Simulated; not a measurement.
# AlN: energies, forces and stress near the listed structure, part 2 of 2

A set of self-consistent runs on AlN under random distortions, further strains and shifts, distortions that keep the symmetry, other functionals, to map its energy surface near the listed cell.

DFT PBE, scalar-relativistic, plane waves, PAW.

### 7 A random distortion, cell strained

Against the listed cell: strain xx, yy, zz, yz, xz, xy = +3.9, +3.3, +2.0, -0.3, +2.0, +0.0 %; atoms moved by 0.15 Å root mean square, at most 0.22 Å.

Input file input.yaml:

```yaml
crystal:
  lattice:
    - [3.4425468597, 0.0016560579, 0.0662423148]
    - [-1.7198392417, 2.9607705759, -0.0418410216]
    - [0.08375126, -0.0127301915, 4.2716911407]
  atoms:
    - { symbol: Al, position: [0.3054778828, 0.6367821678, 0.7350963436] }
    - { symbol: Al, position: [0.6867932169, 0.3053279396, 0.2565073648] }
    - { symbol: "N", position: [0.3355792325, 0.664655079, 0.2302605955] }
    - { symbol: "N", position: [0.6721496678, 0.3932348135, 0.7781356961] }
basis:
  ecutwfc: 420
kpoints:
  mp_grid: { grid: [9, 9, 6] }
hamiltonian:
  xc: pbe
scf:
  occupations: { method: gaussian, width: 0.02 }
output:
  forces: true
  stress: true
  eigenvalues: true
```

The run is started by

```bash
> dft run input.yaml --threads 1 --pin off --max-ram 1331MiB --backend cpu --events-out ev --progress --plain --runs-dir out
```

The log of the run (excerpt; [...] marks lines left out):

```text
Warning: RAYON_NUM_THREADS=1 ignored (pool sized by the plan → 1); use --threads N
[...]
Pseudopotentials: kind: paw
Pseudopotential: Al, paw, valence charge 3, recommended cutoff 420 eV (normal), Al.paw
Pseudopotential: N, paw, valence charge 5, recommended cutoff 420 eV (normal), N.paw
Functional definition: PBE
[...]
Crystal: 4 atoms, lattice volume = 43.535 Å³
Basis set: ecut = 420 eV, 845 PW (Γ), exchange–correlation on 48×48×60 points (8 copies of the dense FFT grid, shifted against one another)
Bands: 12, of which v1, the nominal top of the filled ones, is band 8 counted from 1 (7 counted from 0)
Symmetry: 1 space group operations
Space group: P1 (ITA 1), of the structure as read, at distance tolerance 3.5e-5 Å
k-points: 244 of 486 (time reversal used)
[...]
SCF iter   1: F=—  HF=-1847.113734 eV  |F-HF|=—  |Δ(HF+E_count)|=         —  Δρ=2.52e-3  dr2=2.55e-3  ethr=1.77e-3  ⟨swp⟩=6.4  Hψ=20093  notcnv=0
[...]
SCF iter   6: F=-1847.114061 eV  HF=-1847.114061 eV  |F-HF|=6.19e-10  |Δ(HF+E_count)|=   5.50e-8  Δρ=1.49e-6  dr2=5.57e-10  ethr=2.19e-10  ⟨swp⟩=2.1  Hψ=10263  notcnv=0
[...]
SCF converged after 6 iterations
Free energy (F): -1847.114061 eV
[...]
E sigma→0 (E₀):  -1847.114061 eV
Fermi energy:    9.045052 eV
[...]
--- Forces (eV/Å), atoms counted from 1 ---
  atom   1  Al    -0.38033724     1.52329349     0.69203986
  atom   2  Al    -1.25302976     1.08288321    -0.80502336
  atom   3  N      0.19039912    -0.46486945     1.97926328
  atom   4  N      1.44295940    -2.14130873    -1.86626621
[...]
--- Stress (GPa, compression-positive) ---
       -7.297290      -0.818524      -7.047950
       -0.818602     -14.760888       0.940771
       -7.047929       0.940763     -11.105600
  P = ⅓ Tr σ = -11.0546 GPa (-110.546 kbar)
--- Band table (eV; the first three rows and the last of 244) ---
  k-point 0: bands = ["-8.2024", "-4.9016", "1.6173", "4.4879", "5.1092", "6.4445", "6.6629", "7.8610", "10.2291", "11.6774", "15.1585", "16.1164"]
[...]
```

It took 22 s on 1 thread of an x86-64 CPU, shared host; peak memory 0.45 GiB.

### 8 Changing settings: ecutwfc 300 eV

input.yaml, as its differences from that of step 7:

```diff
@@ -11,3 +11,3 @@
 basis:
-  ecutwfc: 420
+  ecutwfc: "300 eV"
 kpoints:
@@ -20,3 +20,3 @@
   forces: true
+  eigenvalues: true
   stress: true
-  eigenvalues: true
```

The run is started by

```bash
> dft run input.yaml --threads 1 --pin off --max-ram 1331MiB --backend cpu --events-out ev --progress --plain --runs-dir out
```

The log of the run:

```text
Warning: basis.ecutwfc = 300 eV is below the records' recommended 420 eV, and the density's cutoff is lower with it unless basis.ecutrho_ratio is high enough to keep the records' density cutoff: compare with a run at a higher cutoff
Warning: RAYON_NUM_THREADS=1 ignored (pool sized by the plan → 1); use --threads N
Engine: dft, x86_64-unknown-linux-gnu
[... 4 set-up lines as earlier in the session ...]
  parameter kappa = 0.804
  parameter beta = 0.06672455060314922
  exchange = pbe_x(kappa = kappa, mu = beta*pi^2/3)
  correlation = pbe_c(beta = beta)
Crystal: 4 atoms, lattice volume = 43.535 Å³
Basis set: ecut = 300 eV, 511 PW (Γ), exchange–correlation on 40×40×50 points (8 copies of the dense FFT grid, shifted against one another)
Bands: 12, of which v1, the nominal top of the filled ones, is band 8 counted from 1 (7 counted from 0)
[... 2 set-up lines as earlier in the session ...]
k-points: 244 of 486 (time reversal used)
Non-local potential: Al, projectors of the file, l = 0: 2, l = 1: 2, l = 2: 1
Non-local potential: N, projectors of the file, l = 0: 2, l = 1: 2, l = 2: 1
PAW form: soft (Blöchl's): semilocal exchange-correlation on the pseudo side does not see the compensation charge
PAW one-centre angular grid: Al, 110 points (default); XC on 64 Gauss nodes
PAW one-centre angular grid: N, 110 points (default); XC on 64 Gauss nodes
Initial density: superposition of atomic densities (neutral atoms: chi_scale 0, normalization atom), corrected by the library's trained network
Initial wavefunctions: pseudopotential atomic-orbital guess
Functional: x = pbe(κ = 0.804, μ = 0.2195149727645171), c = pbe(β = 0.06672455060314922)
SCF iter   1: F=—  HF=-1846.514315 eV  |F-HF|=—  |Δ(HF+E_count)|=         —  Δρ=9.89e-3  dr2=1.21e-2  ethr=1.77e-3  ⟨swp⟩=6.4  Hψ=19741  notcnv=0
preconditioner: auto → none  [insulator: Δε(μ)=2.288 eV  Ē_g=12.332 eV  σ=0.020 eV  W_gap=1.00  n_scr=8 (ndim 8)  ℏωp=22.5 eV  f_vac=0.000  D(μ)=0.00/eV (n_scr^D=0)  ε∞_Penn≈4.3]
SCF iter   2: F=—  HF=-1846.518232 eV  |F-HF|=—  |Δ(HF+E_count)|=   3.92e-3  Δρ=4.19e-3  dr2=1.32e-3  ethr=7.58e-5  ⟨swp⟩=3.0  Hψ=7792  notcnv=0
SCF iter   3: F=—  HF=-1846.520607 eV  |F-HF|=—  |Δ(HF+E_count)|=   2.38e-3  Δρ=1.14e-3  dr2=1.47e-4  ethr=8.22e-6  ⟨swp⟩=3.0  Hψ=5828  notcnv=0
SCF iter   4: F=—  HF=-1846.520839 eV  |F-HF|=—  |Δ(HF+E_count)|=   2.32e-4  Δρ=1.62e-4  dr2=9.99e-6  ethr=9.21e-7  ⟨swp⟩=2.0  Hψ=4392  notcnv=0
SCF iter   5: F=—  HF=-1846.520262 eV  |F-HF|=—  |Δ(HF+E_count)|=   5.78e-4  Δρ=4.67e-5  dr2=4.20e-7  ethr=6.24e-8  ⟨swp⟩=2.0  Hψ=4880  notcnv=0
SCF iter   6: F=-1846.520262 eV  HF=-1846.520262 eV  |F-HF|=6.99e-9  |Δ(HF+E_count)|=   4.33e-7  Δρ=6.70e-6  dr2=1.86e-8  ethr=6.25e-10  ⟨swp⟩=5.0  Hψ=14385  notcnv=0
SCF 1 converged in 6 iterations: F = -1846.520262 eV  dr2 = 1.86e-8
SCF converged after 6 iterations
Free energy (F): -1846.520262 eV
Harris-Foulkes:  -1846.520262 eV  (|F-HF|=6.99e-9)
Internal energy: -1846.520262 eV  (E = F + TS)
E sigma→0 (E₀):  -1846.520262 eV
Fermi energy:    9.037477 eV
--- Per-component energies (eV) ---
  E_band       = 28.326876
  E_kinetic    = 315.752003
  E_local      = -453.902665  (includes V_loc(G=0)·N_el)
  E_nonlocal   = 105.688639
  E_hartree    = 159.927890
  E_xc         = -203.004331
  E_vxc        = -215.189590  (∫ρ·V_xc dr)
  E_paw        = -1187.710060  (= ΣΔE_a)
  E_vpaw       = -43.878998  (= ΣTr[D̂ρ^β])
  E_aug_tail   = 0.001753  (compensation charges beyond the density's cutoff)
  E_ewald      = -583.273491
  E_smearing   = -0.000000  (= −TS)
  E_closure    = 0.000000  (closes the sum)
  Σ components = -1846.520262   (vs F -1846.520262, Δ=0.00e0)
--- Forces (eV/Å), atoms counted from 1 ---
  atom   1  Al    -0.40435854     1.49734938     0.70087309
  atom   2  Al    -1.24270017     1.08366630    -0.85406720
  atom   3  N      0.18495791    -0.47845698     1.91622149
  atom   4  N      1.46207667    -2.10256716    -1.76294028
  max |Σ_I F_I| component: 8.71e-5 eV/Å
--- Stress (GPa, compression-positive) ---
       -7.589176      -0.899777      -7.019897
       -0.899851     -14.815757       0.815157
       -7.019877       0.815148     -10.776913
  P = ⅓ Tr σ = -11.0606 GPa (-110.606 kbar)
--- Band table (eV; the first three rows and the last of 244) ---
  k-point 0: bands = ["-8.2346", "-4.9523", "1.6382", "4.4927", "5.1119", "6.4576", "6.6739", "7.8793", "10.1957", "11.6747", "15.1855", "16.1456"]
  k-point 1: bands = ["-8.0811", "-5.2793", "2.0225", "4.5878", "5.1712", "6.3508", "6.5263", "7.2165", "10.8429", "12.0060", "15.1149", "15.7967"]
  k-point 2: bands = ["-7.6430", "-6.0251", "2.9842", "4.8524", "5.2843", "5.5777", "6.2418", "6.5405", "11.9544", "12.6992", "15.1456", "15.4479"]
  k-point 243: bands = ["-6.6993", "-5.5240", "1.5739", "2.9076", "3.8253", "4.6799", "6.1169", "6.4808", "12.4437", "13.3301", "14.4888", "16.0703"]
```

It took 15 s on 1 thread of an x86-64 CPU, shared host; peak memory 0.38 GiB.

| run | ending | energy change | pressure (GPa) | gap (eV) | force (eV/Å) | cycles | time |
| --- | --- | --- | --- | --- | --- | --- | --- |
| step 7 | converged | 0 | -11.1 | 2.37 | 3.19 | 6 | 22 s |
| variant | converged | +148.4 meV/atom | -11.1 | 2.32 | 3.11 | 6 | 15 s |

Changing the cutoff moves the energy by +148.4 meV/atom, and the gap on the mesh goes from 2.37 to 2.32 eV and the largest force goes from 3.19 to 3.11 eV/Å. The lower cutoff gives the higher energy: the smaller basis describes the state less well. The log warns that the cutoff is under what these potentials recommend, so the shift is basis error. These settings are too coarse to quote as the system's properties.

### 9 A distortion that keeps the symmetry

What differs from the listed cell: strain xx, yy, zz, yz, xz, xy = -3.7, -3.7, -0.7, +0.0, +0.0, +0.0 %.

Input file input.yaml:

```yaml
crystal:
  lattice:
    - [3.1898324286, 0.0, 0.0]
    - [-1.5949162143, 2.762475917, 0.0]
    - [0.0, 0.0, 4.158585064]
  atoms:
    - { symbol: Al, position: [0.33333333, 0.66666667, 0.75] }
    - { symbol: Al, position: [0.66666667, 0.33333333, 0.25] }
    - { symbol: "N", position: [0.33333333, 0.66666667, 0.25] }
    - { symbol: "N", position: [0.66666667, 0.33333333, 0.75] }
basis:
  ecutwfc: 420
kpoints:
  mp_grid: { grid: [9, 9, 6] }
hamiltonian:
  xc: pbe
scf:
  occupations: { method: gaussian, width: 0.02 }
output:
  forces: true
  stress: true
  eigenvalues: true
  populations: true
```

The run is started by

```bash
> dft run input.yaml --threads 1 --pin off --max-ram 1331MiB --backend cpu --events-out ev --progress --plain --runs-dir out
```

The log of the run (excerpt; [...] marks lines left out):

```text
Warning: RAYON_NUM_THREADS=1 ignored (pool sized by the plan → 1); use --threads N
[...]
[... 4 set-up lines as earlier in the session ...]
[...]
Crystal: 4 atoms, lattice volume = 36.645 Å³
Basis set: ecut = 420 eV, 721 PW (Γ), exchange–correlation on 48×48×60 points (8 copies of the dense FFT grid, shifted against one another)
Bands: 12, of which v1, the nominal top of the filled ones, is band 8 counted from 1 (7 counted from 0)
[... 1 set-up line as earlier in the session ...]
Space group: P63/mmc (ITA 194), of the structure as read, at distance tolerance 3.3e-5 Å
k-points: 48 of 486
[...]
SCF iter   1: F=—  HF=-1847.824793 eV  |F-HF|=—  |Δ(HF+E_count)|=         —  Δρ=2.69e-3  dr2=2.07e-3  ethr=1.77e-3  ⟨swp⟩=6.4  Hψ=3983  notcnv=0
[...]
SCF converged after 6 iterations
Free energy (F): -1847.824232 eV
[...]
E sigma→0 (E₀):  -1847.824232 eV
Fermi energy:    12.070873 eV
[...]
--- Forces (eV/Å), atoms counted from 1 ---
  atom   1  Al    -0.00000000    -0.00000000    -0.00000000
  atom   2  Al     0.00000000     0.00000000     0.00000000
  atom   3  N      0.00000000     0.00000000     0.00000000
  atom   4  N     -0.00000000    -0.00000000    -0.00000000
[...]
--- Stress (GPa, compression-positive) ---
       26.146968       0.000000      -0.000000
        0.000000      26.146968       0.000000
       -0.000000       0.000000      13.039408
  P = ⅓ Tr σ = 21.7778 GPa (217.778 kbar)
--- Band table (eV; the first three rows and the last of 48) ---
  k-point 0: bands = ["-7.3614", "-3.5183", "2.6212", "6.6507", "6.6507", "8.2238", "8.2238", "10.1613", "13.9804", "15.3128", "18.9683", "18.9683"]
[...]
--- Löwdin populations: 4 sites ---
  site symbol       q [e]
     0     Al      1.8450
     1     Al      1.8450
     2      N      6.0771
     3      N      6.0771
  spilling = 0.009735 (of n_electrons = 16.000000)
```

Wall time 3.9 s (1 thread of an x86-64 CPU, shared host); peak memory 0.32 GiB.

Site by site:

| atom | Löwdin electrons |
| --- | --- |
| Al1 | 1.84 |
| Al2 | 1.84 |
| N3 | 6.08 |
| N4 | 6.08 |

The Löwdin counts miss 0.16 of the 16 electrons, which the atomic orbitals do not span, so they are no charges.

### 10 Results

The summary covers parts 1 to 2.

| step | case | energy (meV/atom) | pressure (GPa) | largest force (eV/Å) | gap on the mesh (eV) |
| --- | --- | --- | --- | --- | --- |
| 2 | a change within a subgroup | +0.0 | -4.9 | 1.67 | 3.24 |
| 5 | functional and cell changed: r2SCAN | n/a | -25.1 | 0.00 | 2.85 |
| 7 | a random distortion, cell strained | +188.4 | -11.1 | 3.19 | 2.37 |
| 9 | a distortion that keeps the symmetry | +10.9 | 21.8 | 0.00 | 3.82 |

Energies are counted from step 2, with the smearing taken to zero. Other atoms or functionals have another zero of energy (n/a). 

In words: Among the distorted cells of the listed formula and level the largest force, 3.19 eV/Å, acts on N4 in step 7. Among the distorted cells of the listed formula and level the gap runs from 2.37 eV to 3.82 eV.

The gaps are Kohn-Sham values of a semilocal functional, not quasiparticle or optical gaps. Such gaps usually fall short of the measured ones.
